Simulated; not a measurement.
# InSb: a Sb vacancy, part 2 of 4

What does a Sb vacancy do to the electrons of InSb (Cmc2_1 host)? The defect is relaxed in a supercell and its densities are compared with the perfect crystal's.

DFT PBE, scalar-relativistic, plane waves, PAW. The steps go on from the part before.

**3. Relaxing the defect cell**

Atoms within 3.2 Å of the site are nudged at random by about 0.03 Å, and the nearest get small starting moments, so that symmetry and spin can break.

Changes to input.yaml since step 2:

```diff
@@ -7,3 +7,3 @@
     - { symbol: In, position: [0.078134, 0.410015, 0.0] }
-    - { symbol: In, position: [0.578134, 0.910015, 0.0] }
+    - { symbol: In, position: [0.5749784347, 0.9073891559, -0.0018133151], spin: 0.5 }
     - { symbol: In, position: [0.411467, 0.243348, 0.166667] }
@@ -18,5 +18,5 @@
     - { symbol: In, position: [0.244801, 0.076682, 0.833333] }
-    - { symbol: In, position: [0.660015, 0.328134, 0.0] }
+    - { symbol: In, position: [0.6612845147, 0.3262177109, -0.0001557442], spin: 0.5 }
     - { symbol: In, position: [0.160015, 0.828134, 0.0] }
-    - { symbol: In, position: [0.993348, 0.161467, 0.166667] }
+    - { symbol: In, position: [0.9933429527, 0.1573576195, 0.1688344711], spin: 0.5 }
     - { symbol: In, position: [0.493348, 0.661467, 0.166667] }
@@ -29,4 +29,3 @@
     - { symbol: In, position: [0.326682, 0.494801, 0.833333] }
-    - { symbol: In, position: [0.826682, 0.994801, 0.833333] }
-    - { symbol: Sb, position: [0.763676, 0.098175, 0.0] }
+    - { symbol: In, position: [0.8260293632, 0.9926239657, 0.8307544334], spin: 0.5 }
     - { symbol: Sb, position: [0.263676, 0.598175, 0.0] }
@@ -54,2 +53,4 @@
     - { symbol: Sb, position: [0.514842, 0.680343, 0.833333] }
+magnetization:
+  spin_polarized: true
 basis:
@@ -67,5 +68,10 @@
   stress: false
-  eigenvalues: true
+  eigenvalues: false
   bader: false
-  write_density: true
+  write_density: false
   volumetric_format: npy
+  populations: true
+relax:
+  adjacent_minimum: "off"
+  max_steps: 30
+  f_tol: 0.05
```

Command:

```sh
$ dft run input.yaml --threads 8 --pin off --max-ram 16384MiB --backend cpu --events-out ev --progress --plain --runs-dir out
```

Output:

```text
settings of this run that can trade accuracy for cost: output.eigenvalues: false. Do not mix this run's numbers with those of runs without the same settings; the input reference describes each key
Warning: RAYON_NUM_THREADS=8 ignored (pool sized by the plan → 8); use --threads N
Engine: dft, aarch64-unknown-linux-gnu
[... 4 set-up lines as earlier in the session ...]
  parameter kappa = 0.804
  parameter beta = 0.06672455060314922
  exchange = pbe_x(kappa = kappa, mu = beta*pi^2/3)
  correlation = pbe_c(beta = beta)
Crystal: 47 atoms, lattice volume = 1691.962 Å³
Basis set: ecut = 420 eV, 33113 PW (Γ), exchange–correlation on 150×150×216 points (8 copies of the dense FFT grid, shifted against one another)
Bands: 396, of which v1, the nominal top of the filled ones, is band 329 counted from 1 (328 counted from 0)
Symmetry: 1 space group operations
Space group: P1 (ITA 1), of the structure as read, at distance tolerance 1.2e-4 Å
Magnetic group: BNS 1.1 (UNI 1), of the structure as read, at distance tolerance 1.2e-4 Å
k-points: 1
Non-local potential: In, projectors of the file, l = 0: 2, l = 1: 2, l = 2: 2, l = 3: 2
Non-local potential: Sb, projectors of the file, l = 0: 2, l = 1: 2, l = 2: 2, l = 3: 2
PAW form: soft (Blöchl's): semilocal exchange-correlation on the pseudo side does not see the compensation charge
PAW one-centre angular grid: In, 590 points (default); XC on 64 Gauss nodes
PAW one-centre angular grid: Sb, 590 points (default); XC on 64 Gauss nodes
Initial density: superposition of atomic densities (chi_scale 0.1, normalization cell)
Starting moments: Σ|m| = 2 μB on 4 of 47 sites
Initial wavefunctions: pseudopotential atomic-orbital guess
Functional: x = pbe(κ = 0.804, μ = 0.2195149727645171), c = pbe(β = 0.06672455060314922)
iter 1 solved again at ethr=1.93e-3 eV; its pass at ethr=3.10e-3 eV (dr2=1.27e1 eV) is discarded
SCF iter   1: F=—  HF=-283496.894417 eV  |F-HF|=—  |Δ(HF+E_count)|=         —  Δρ=1.28e-2 (↑1.28e-2 ↓1.19e-2)  dr2=1.26e1  dr2_m=5.69e-1  M=0.235 μB ∫|m|=0.360 μB  β_m=0.30  ethr=1.93e-3  ⟨swp⟩=2.0  Hψ=4079  notcnv=0
preconditioner: auto → Kerker (q_TF=auto, 2.330 Å⁻¹)  [metal: Δε(μ)=0.021 eV  Ē_g=12.816 eV  σ=0.050 eV  W_gap=0.23  n_scr=354 (ndim 8)  ℏωp=18.7 eV  f_vac=0.047  D(μ)=21.58/eV (n_scr^D=102)]
spin=Collinear: Kerker preconditioning applied to the charge; magnetization (m = ρ↑ − ρ↓) channel mixes plain (no charge-response kernel on spin).
SCF iter   2: F=—  HF=-283495.844161 eV  |F-HF|=—  |Δ(HF+E_count)|=    1.05e0  Δρ=9.76e-3 (↑9.76e-3 ↓9.36e-3)  dr2=7.97e0  dr2_m=2.85e-1  M=0.214 μB ∫|m|=0.319 μB  β_m=0.30  ethr=1.92e-3  ⟨swp⟩=1.0  Hψ=792  notcnv=0
SCF iter   3: F=—  HF=-283494.747542 eV  |F-HF|=—  |Δ(HF+E_count)|=    1.10e0  Δρ=4.43e-3 (↑3.39e-3 ↓4.43e-3)  dr2=7.23e-1  dr2_m=1.42e-1  M=0.193 μB ∫|m|=0.289 μB  β_m=0.30  ethr=1.21e-3  ⟨swp⟩=3.0  Hψ=1488  notcnv=0
SCF iter   4: F=—  HF=-283494.572434 eV  |F-HF|=—  |Δ(HF+E_count)|=   1.75e-1  Δρ=2.42e-3 (↑2.40e-3 ↓2.42e-3)  dr2=2.63e-1  dr2_m=7.13e-2  M=0.179 μB ∫|m|=0.259 μB  β_m=0.30  ethr=1.10e-4  ⟨swp⟩=2.0  Hψ=1358  notcnv=0  defer=116
SCF iter   5: F=—  HF=-283494.610665 eV  |F-HF|=—  |Δ(HF+E_count)|=   3.82e-2  Δρ=1.99e-3 (↑1.99e-3 ↓1.72e-3)  dr2=1.12e-1  dr2_m=3.57e-2  M=0.166 μB ∫|m|=0.234 μB  β_m=0.30  ethr=4.01e-5  ⟨swp⟩=3.0  Hψ=1104  notcnv=0  defer=116
SCF iter   6: F=—  HF=-283494.663326 eV  |F-HF|=—  |Δ(HF+E_count)|=   5.27e-2  Δρ=1.19e-3 (↑1.08e-3 ↓1.19e-3)  dr2=1.11e-2  dr2_m=1.79e-2  M=0.153 μB ∫|m|=0.212 μB  β_m=0.30  ethr=1.70e-5  ⟨swp⟩=2.0  Hψ=882  notcnv=0  defer=116
SCF iter   7: F=—  HF=-283494.672786 eV  |F-HF|=—  |Δ(HF+E_count)|=   9.46e-3  Δρ=8.68e-4 (↑7.77e-4 ↓8.68e-4)  dr2=6.90e-3  dr2_m=8.96e-3  M=0.144 μB ∫|m|=0.195 μB  β_m=0.30  ethr=1.69e-6  ⟨swp⟩=2.0  Hψ=890  notcnv=0  defer=116
Mixer restart at iter 7: flushing history
spin-set hold released at iteration 7 (site moments contracting): the magnetisation degrees of freedom join the quasi-Newton model from the next iteration; the mixer history was flushed
SCF iter   8: F=—  HF=-283494.677347 eV  |F-HF|=—  |Δ(HF+E_count)|=   4.56e-3  Δρ=6.30e-4 (↑5.55e-4 ↓6.30e-4)  dr2=5.10e-3  dr2_m=4.49e-3  M=0.135 μB ∫|m|=0.180 μB  β_m=0.65  ethr=1.05e-6  ⟨swp⟩=1.0  Hψ=676  notcnv=0  defer=116
SCF iter   9: F=—  HF=-283494.685036 eV  |F-HF|=—  |Δ(HF+E_count)|=   7.69e-3  Δρ=6.72e-5 (↑6.27e-5 ↓6.72e-5)  dr2=1.42e-3  dr2_m=9.56e-6  M=0.099 μB ∫|m|=0.124 μB  β_m=0.82  ethr=7.77e-7  ⟨swp⟩=2.0  Hψ=864  notcnv=0  defer=116
SCF iter  10: F=—  HF=-283494.686119 eV  |F-HF|=—  |Δ(HF+E_count)|=   1.08e-3  Δρ=3.39e-5 (↑3.26e-5 ↓3.39e-5)  dr2=5.87e-4  dr2_m=2.60e-6  M=0.071 μB ∫|m|=0.088 μB  β_m=0.91  ethr=2.16e-7  ⟨swp⟩=2.0  Hψ=864  notcnv=0  defer=116
SCF iter  11: F=—  HF=-283494.686385 eV  |F-HF|=—  |Δ(HF+E_count)|=   2.66e-4  Δρ=1.56e-5 (↑1.56e-5 ↓1.47e-5)  dr2=7.65e-5  dr2_m=8.11e-7  M=0.032 μB ∫|m|=0.040 μB  β_m=0.96  ethr=8.93e-8  ⟨swp⟩=2.0  Hψ=979  notcnv=0  defer=116
SCF iter  12: F=-283494.686397 eV  HF=-283494.686395 eV  |F-HF|=1.53e-6  |Δ(HF+E_count)|=   1.05e-5  Δρ=7.45e-6 (↑7.45e-6 ↓6.29e-6)  dr2=1.40e-5  dr2_m=1.82e-7  M=0.018 μB ∫|m|=0.022 μB  ethr=9.51e-9  ⟨swp⟩=3.0  Hψ=1761  notcnv=0
WARN: the starting moments were not kept: the SCF closed with an absolute magnetisation of 2.1e-2 μB, where they sum to 2 μB in size (4 sites). That is at most 0.1 of that sum. Measured as dr2_m measures the in/out step, that magnetisation stands 2.6e-6 eV from none, at or under the dr2_threshold of 6.3e-5 eV: it is no larger than a step whose dr2_m would equal this threshold. The system may hold no moment; this SCF shows only that its start led to no more than that. To try another start: raise the starting moments (crystal.atoms[].spin, magnetization.per_species, magnetization.initial_magnetization, or on a non-collinear deck that types none of these the spinor_matrix: blocks that start its atoms; where the total moment is fixed, keep their sum and leave initial_magnetization as it is; typed ones take the place of any that the run laid by itself, positive ones on a crystal's lanthanoids without a Hubbard term where scf.initial_density.shell_occupations: [] is typed) or, if the notice of its spin-set hold's release reads "site moments contracting" or "site moments show no strong build", lengthen the hold (scf.mixing.spin_hold: { on: { confirm: 4 } }). Each may lead to a state that holds a moment. A second SCF, from the converged charge density, with the starting moments and any scf.initial_density.shell_occupations laid on it anew, would have followed, and was not run: the deck does not ask for one (magnetization.retry_lost_moments is false, the default). To let it run, set magnetization.retry_lost_moments: true and run the deck again, where that key's refused combinations let it; where memory then withholds it, that run's warning says so.
SCF 1 converged in 12 iterations: F = -283494.686397 eV  dr2 = 1.40e-5
relax step   1: F+E_penalty+E_count = -283494.68639675 eV  Δ(F+E_penalty+E_count) = +0.000e0 eV  max|allowed force component| = 3.763e-1 eV/Å  Δτ_max = 0.0000 Å  (12 SCF iters, dr2 threshold 6.25e-5 eV, accepted)
[... 16 lines left out ...]
relax step   2: F+E_penalty+E_count = -283494.87619801 eV  Δ(F+E_penalty+E_count) = -1.898e-1 eV  max|allowed force component| = 2.698e-1 eV/Å  Δτ_max = 0.1913 Å  (8 SCF iters, dr2 threshold 8.85e-6 eV, accepted)
[... 24 lines left out ...]
relax step   4: F+E_penalty+E_count = -283495.14087100 eV  Δ(F+E_penalty+E_count) = -9.911e-2 eV  max|allowed force component| = 1.290e-1 eV/Å  Δτ_max = 0.1947 Å  (7 SCF iters, dr2 threshold 2.70e-5 eV, accepted)
[... 24 lines left out ...]
relax step   6: F+E_penalty+E_count = -283495.21021096 eV  Δ(F+E_penalty+E_count) = -2.093e-2 eV  max|allowed force component| = 9.896e-2 eV/Å  Δτ_max = 0.1294 Å  (7 SCF iters, dr2 threshold 6.65e-6 eV, accepted)
[... 21 lines left out ...]
relax step   8: F+E_penalty+E_count = -283495.22319318 eV  Δ(F+E_penalty+E_count) = -9.232e-7 eV  max|allowed force component| = 4.828e-2 eV/Å  Δτ_max = 0.0000 Å  (4 SCF iters, accepted)
[... 12 lines left out ...]
relax step   9: F+E_penalty+E_count = -283495.22728587 eV  Δ(F+E_penalty+E_count) = -4.093e-3 eV  max|allowed force component| = 2.842e-2 eV/Å  Δτ_max = 0.0656 Å  (8 SCF iters, accepted)
SCF converged after 8 iterations
Magnetization: -0.0000 μB (328.5000 up, 328.5000 down)
Absolute magnetization: 0.0000 μB (∫|ρ↑−ρ↓|, with the PAW one-centre terms)
Spin contamination: 0.0000 ħ² per cell (⟨S²⟩ above its minimum at these occupations)
Per-site moments (μB) at R_I (Å): [(-5.898797779039305e-8, 1.1653232583580493), (3.071242562547133e-7, 1.1988507601909981), (-4.372446681754315e-8, 1.1710814100621063), (-6.486387603299705e-8, 1.1742300753403323), (-5.324584088784705e-8, 1.1681560580512786), (-5.4596870448104583e-8, 1.1666255239741676), (-5.447599524666831e-8, 1.1672392277232466), (-5.0383482382681806e-8, 1.167388472738524), (-4.943528439722531e-8, 1.168083843495291), (-4.796152102319194e-8, 1.1665770357031928), (-6.209817346066621e-8, 1.1742098803031518), (-4.5810739660049146e-8, 1.1710910145214246), (-1.136095872636921e-7, 1.2280143705565558), (1.629755317784768e-8, 1.1692298259953844), (-1.3287313081342596e-7, 1.2143940245529794), (-8.390899994312443e-9, 1.1738045890611026), (2.758152567952493e-8, 1.1804218530159676), (1.1432614032536388e-8, 1.1619058517030632), (1.752803920139518e-8, 1.1672915222370164), (1.1519086481793568e-8, 1.167198133098875), (2.5019786809965104e-8, 1.1804438012619265), (1.1108399943638197e-8, 1.1618802237378905), (-6.954998665031807e-9, 1.1737105802078422), (-1.4872092851201943e-7, 1.2143896243226688), (3.951441556541553e-8, 1.1692298259953844), (-3.71136808572537e-8, 1.1724070079079905), (-3.623104441230838e-8, 1.1808858000947606), (2.90713770457712e-9, 1.1862011914342305), (-6.593585101632032e-8, 1.1619058517030632), (1.634850709787991e-8, 1.1672915222370164), (1.4481309362299937e-8, 1.167198133098875), (1.0888982611263116e-9, 1.186185832127341), (-7.70235238862775e-8, 1.1618802237378905), (-4.366958277880411e-8, 1.1808882405250467), (-4.5743818116300453e-8, 1.1723873831749951), (5.38618616744402e-8, 1.1778242816371614), (-2.8483678214709656e-8, 1.1653232583580493), (9.756489587169977e-8, 1.1742300753403323), (-9.885869676784377e-8, 1.1710814100621063), (-5.5838776877859013e-8, 1.1666255239741676), (-3.531104368584775e-8, 1.1681560580512786), (-4.552872743282783e-8, 1.167388472738524), (-4.750458971366663e-8, 1.1672392277232466), (-6.731391355596803e-8, 1.1665770357031928), (-4.456001073420998e-8, 1.168083843495291), (-8.004857488703299e-8, 1.1710910145214246), (1.052547874935589e-7, 1.1742098803031518)]
Free energy (F): -283495.227286 eV
Harris-Foulkes:  -283495.227286 eV  (|F-HF|=1.25e-8)
Internal energy: -283495.199076 eV  (E = F + TS)
E sigma→0 (E₀):  -283495.213181 eV
Entropy (-TS):   -0.028209 eV (-0.600 meV/atom)
Fermi energy:    6.748754 eV
--- Per-component energies (eV) ---
  E_band       = -6463.064616
  E_kinetic    = 10563.412821
  E_local      = -76290.846846  (includes V_loc(G=0)·N_el)
  E_nonlocal   = 17144.297191
  E_hartree    = 32683.299645
  E_xc         = -8334.653268
  E_vxc        = -4573.758574  (∫ρ·V_xc dr)
  E_paw        = -204959.009529  (= ΣΔE_a)
  E_vpaw       = -18672.769601  (= ΣTr[D̂ρ^β])
  E_aug_tail   = 0.000584  (compensation charges beyond the density's cutoff)
  E_ewald      = -54301.699674
  E_smearing   = -0.028209  (= −TS)
  E_closure    = -0.000000  (closes the sum)
  Σ components = -283495.227286   (vs F -283495.227286, Δ=0.00e0)
--- Forces (eV/Å), atoms counted from 1 ---
  atom   1  In    -0.00038814     0.00975938     0.02131917
  atom   2  In    -0.00288405     0.00286122     0.00380827
  atom   3  In     0.00159142     0.00394988     0.00063948
  atom   4  In     0.00240399     0.00690049     0.00035807
  atom   5  In     0.00093348     0.00702577    -0.00393206
  atom   6  In     0.00818359     0.00683247     0.01396955
  atom   7  In    -0.00568021     0.00220101     0.01440583
  atom   8  In     0.00627364     0.00069519     0.01444819
  atom   9  In     0.00040292     0.00735648    -0.00396089
  atom  10  In    -0.00750440     0.00745653     0.01425125
  atom  11  In    -0.00278124     0.00654765    -0.00056509
  atom  12  In    -0.00134032     0.00309700     0.00144956
  atom  13  In    -0.00111787    -0.00876624     0.01175664
  atom  14  In     0.00084069     0.00455436     0.01526708
  atom  15  In    -0.01297713     0.01201080     0.00576615
  atom  16  In     0.00393407     0.02157352     0.00399532
  atom  17  In    -0.01506055    -0.00800185    -0.00692509
  atom  18  In     0.00900954    -0.00902916     0.00562389
  atom  19  In     0.01715615    -0.01153409    -0.01540693
  atom  20  In    -0.01754580    -0.01281389    -0.01593739
  atom  21  In     0.01435522    -0.00699156    -0.00615319
  atom  22  In    -0.00863410    -0.00994169     0.00756348
  atom  23  In    -0.00506332     0.02244001     0.00507494
  atom  24  In     0.01329789     0.01081141     0.00721985
  atom  25  Sb    -0.00000928    -0.01262519    -0.01628059
  atom  26  Sb     0.01695790     0.00844904     0.00471628
  atom  27  Sb    -0.00781238    -0.02314890     0.00158530
  atom  28  Sb     0.00183112     0.00452863    -0.00270080
  atom  29  Sb     0.02842371     0.01876419     0.00125561
  atom  30  Sb    -0.01792688     0.00334476    -0.01838915
  atom  31  Sb     0.01698803     0.00526191    -0.01784145
  atom  32  Sb    -0.00145653     0.00437523    -0.00296117
  atom  33  Sb    -0.02819817     0.01862138     0.00227240
  atom  34  Sb     0.00897977    -0.02184148     0.00135415
  atom  35  Sb    -0.01641570     0.01140092     0.00414111
  atom  36  Sb    -0.00066678    -0.00144266    -0.00790911
  atom  37  Sb     0.00026086    -0.01510444    -0.01402502
  atom  38  Sb     0.00174680    -0.01162680    -0.01162203
  atom  39  Sb     0.00234141    -0.00142796    -0.00122652
  atom  40  Sb    -0.00413660    -0.00640778    -0.00723942
  atom  41  Sb    -0.00877315     0.00337959    -0.00919413
  atom  42  Sb     0.00303216    -0.01550775     0.01756176
  atom  43  Sb    -0.00430711    -0.01776351     0.01594868
  atom  44  Sb     0.00405095    -0.00570770    -0.00915728
  atom  45  Sb     0.00829251     0.00244514    -0.00960962
  atom  46  Sb    -0.00340749    -0.00189723    -0.00450914
  atom  47  Sb     0.00279894    -0.01507097    -0.01025854
  max |Σ_I F_I| component: 5.26e-5 eV/Å
--- Relaxed structure (9 steps of the walk, 9 accepted, 0 SCFs on fresh bases) ---
  F+E_penalty+E_count = -283495.22728587 eV   max|allowed force component| = 2.842e-2 eV/Å
  atoms:
    - { symbol: In, position: [0.07508629824063937, 0.40656952729743057, 1.8350413805592896e-5] }
    - { symbol: In, position: [0.6182491143558653, 0.960166059465452, -9.119774875549515e-5] }
    - { symbol: In, position: [0.4056834303439094, 0.24450768597434663, 0.16223694439878328] }
    - { symbol: In, position: [0.9082999802935743, 0.7376266107434925, 0.16134502249837665] }
    - { symbol: In, position: [0.7419192954668414, 0.07833961142770804, 0.33117442207707837] }
    - { symbol: In, position: [0.23643119153522613, 0.5722254239532858, 0.326517610495957] }
    - { symbol: In, position: [0.07463141452643127, 0.9114109083907073, 0.5005142903273412] }
    - { symbol: In, position: [0.5740806154959477, 0.4108488062216389, 0.499385237563545] }
    - { symbol: In, position: [0.4106546918066708, 0.7470766958937082, 0.668679792687241] }
    - { symbol: In, position: [0.9098289069271616, 0.24566370745724295, 0.6733647336216043] }
    - { symbol: In, position: [0.7470322310963075, 0.5762544488121398, 0.8385773830999569] }
    - { symbol: In, position: [0.24344226625318593, 0.08215279127820935, 0.8377040340699401] }
    - { symbol: In, position: [0.6819560833124968, 0.26445442578588846, -7.011319947142138e-5] }
    - { symbol: In, position: [0.1618473273092273, 0.8281026163299559, -0.00010548235187498063] }
    - { symbol: In, position: [0.940510108063049, 0.14815626534417048, 0.13296473612004542] }
    - { symbol: In, position: [0.503216409129911, 0.6614581253456078, 0.15940845804077] }
    - { symbol: In, position: [0.32329888067305784, 0.9905515704189938, 0.32651214442159626] }
    - { symbol: In, position: [0.8252608292470209, 0.48871374442820903, 0.33169777669645867] }
    - { symbol: In, position: [0.6630756299423125, 0.8272158696800416, 0.500331865111499] }
    - { symbol: In, position: [0.16268108394135103, 0.3268412847133676, 0.4995749940161693] }
    - { symbol: In, position: [0.9967285834657507, 0.6640105925624797, 0.6734139517217038] }
    - { symbol: In, position: [0.4934841034505623, 0.15691331066925585, 0.6681853964144077] }
    - { symbol: In, position: [0.34369918724220244, 0.5020032983330945, 0.8405309661244875] }
    - { symbol: In, position: [0.8075069793648169, 1.015309850746913, 0.8669200960712027] }
    - { symbol: Sb, position: [0.26303806195195745, 0.597382798648674, -1.6447605446714313e-5] }
    - { symbol: Sb, position: [0.08530693642329706, 0.9383244712517897, 0.1597454463695667] }
    - { symbol: Sb, position: [0.6014831883618251, 0.4239851345869656, 0.15798063957164513] }
    - { symbol: Sb, position: [0.4307454069195532, 0.7589219233708702, 0.3269824124010224] }
    - { symbol: Sb, position: [0.930493022852874, 0.2605537965944298, 0.32665961403683863] }
    - { symbol: Sb, position: [0.7662640776780074, 0.5982793011890236, 0.5017757293906594] }
    - { symbol: Sb, position: [0.2643994875368367, 0.09646995643314528, 0.4981289216299552] }
    - { symbol: Sb, position: [0.10369458374517444, 0.4319037137489195, 0.6729212660500421] }
    - { symbol: Sb, position: [0.6037590550924131, 0.9338002625353519, 0.6732241556378004] }
    - { symbol: Sb, position: [0.4433888975996274, 0.26593656419336753, 0.8418853094820284] }
    - { symbol: Sb, position: [0.9254239112843021, 0.7786696214661164, 0.8401147158519094] }
    - { symbol: Sb, position: [0.3627206835448258, 0.010947626284785128, -2.5113000385183972e-6] }
    - { symbol: Sb, position: [0.8399163929514837, 0.49589539558800055, -3.886794034045844e-5] }
    - { symbol: Sb, position: [0.6842959006743506, 0.8560929047269248, 0.15592336725920874] }
    - { symbol: Sb, position: [0.16911216714910587, 0.33243663295620607, 0.16394085904265307] }
    - { symbol: Sb, position: [0.011437854821361587, 0.6807465886749742, 0.3321167983536106] }
    - { symbol: Sb, position: [0.5121932942513895, 0.18140106254228358, 0.3306115348051694] }
    - { symbol: Sb, position: [0.3460329834214678, 0.516866866553057, 0.49892319543073954] }
    - { symbol: Sb, position: [0.8470831579726625, 0.01789853852460599, 0.5009665943771648] }
    - { symbol: Sb, position: [0.6792615883034742, 0.34860090613633354, 0.6677933883556454] }
    - { symbol: Sb, position: [0.1815399312977726, 0.8507349153648411, 0.6692984641844861] }
    - { symbol: Sb, position: [0.00526934643391086, 0.1686165069206732, 0.836023826509543] }
    - { symbol: Sb, position: [0.5283156935488067, 0.6999577324353212, 0.8438700206142682] }
--- Löwdin populations: 47 sites ---
  site symbol       q [e]    m [muB]
     0     In     13.0653    -0.0000
     1     In     13.0609     0.0000
     2     In     13.0564    -0.0000
     3     In     13.0566    -0.0000
     4     In     13.0534    -0.0000
     5     In     13.0410    -0.0000
     6     In     13.0400    -0.0000
     7     In     13.0400    -0.0000
     8     In     13.0535    -0.0000
     9     In     13.0410    -0.0000
    10     In     13.0566    -0.0000
    11     In     13.0564    -0.0000
    12     In     13.0933    -0.0000
    13     In     13.0427     0.0000
    14     In     13.0778    -0.0000
    15     In     13.0220    -0.0000
    16     In     13.0336     0.0000
    17     In     13.0420    -0.0000
    18     In     13.0284     0.0000
    19     In     13.0283     0.0000
    20     In     13.0337     0.0000
    21     In     13.0420    -0.0000
    22     In     13.0221     0.0000
    23     In     13.0778    -0.0000
    24     Sb     14.8879     0.0000
    25     Sb     14.8993    -0.0000
    26     Sb     14.9023    -0.0000
    27     Sb     14.9102     0.0000
    28     Sb     14.9112    -0.0000
    29     Sb     14.9120     0.0000
    30     Sb     14.9120     0.0000
    31     Sb     14.9102     0.0000
    32     Sb     14.9112    -0.0000
    33     Sb     14.9024    -0.0000
    34     Sb     14.8992    -0.0000
    35     Sb     14.9168     0.0000
    36     Sb     14.9076    -0.0000
    37     Sb     14.9112     0.0000
    38     Sb     14.9039    -0.0000
    39     Sb     14.9224    -0.0000
    40     Sb     14.9207    -0.0000
    41     Sb     14.9135    -0.0000
    42     Sb     14.9135    -0.0000
    43     Sb     14.9225    -0.0000
    44     Sb     14.9207    -0.0000
    45     Sb     14.9040    -0.0000
    46     Sb     14.9112     0.0000
  spilling = 0.001383 (of n_electrons = 657.000000)
settings of this run that can trade accuracy for cost: output.eigenvalues: false. Do not mix this run's numbers with those of runs without the same settings; the input reference describes each key
```

Wall time 1.7 min (8 threads of Arm Neoverse V2, shared host); peak memory 3.6 GiB.

```csv
step,energy from step 1 (eV),largest force component (eV/Å)
1,0.000,0.376
2,-0.190,0.270
3,-0.355,0.229
4,-0.454,0.129
5,-0.503,0.145
6,-0.524,0.099
7,-0.537,0.048
8,-0.537,0.048
9,-0.541,0.028
```

[end of part 2 of 4]
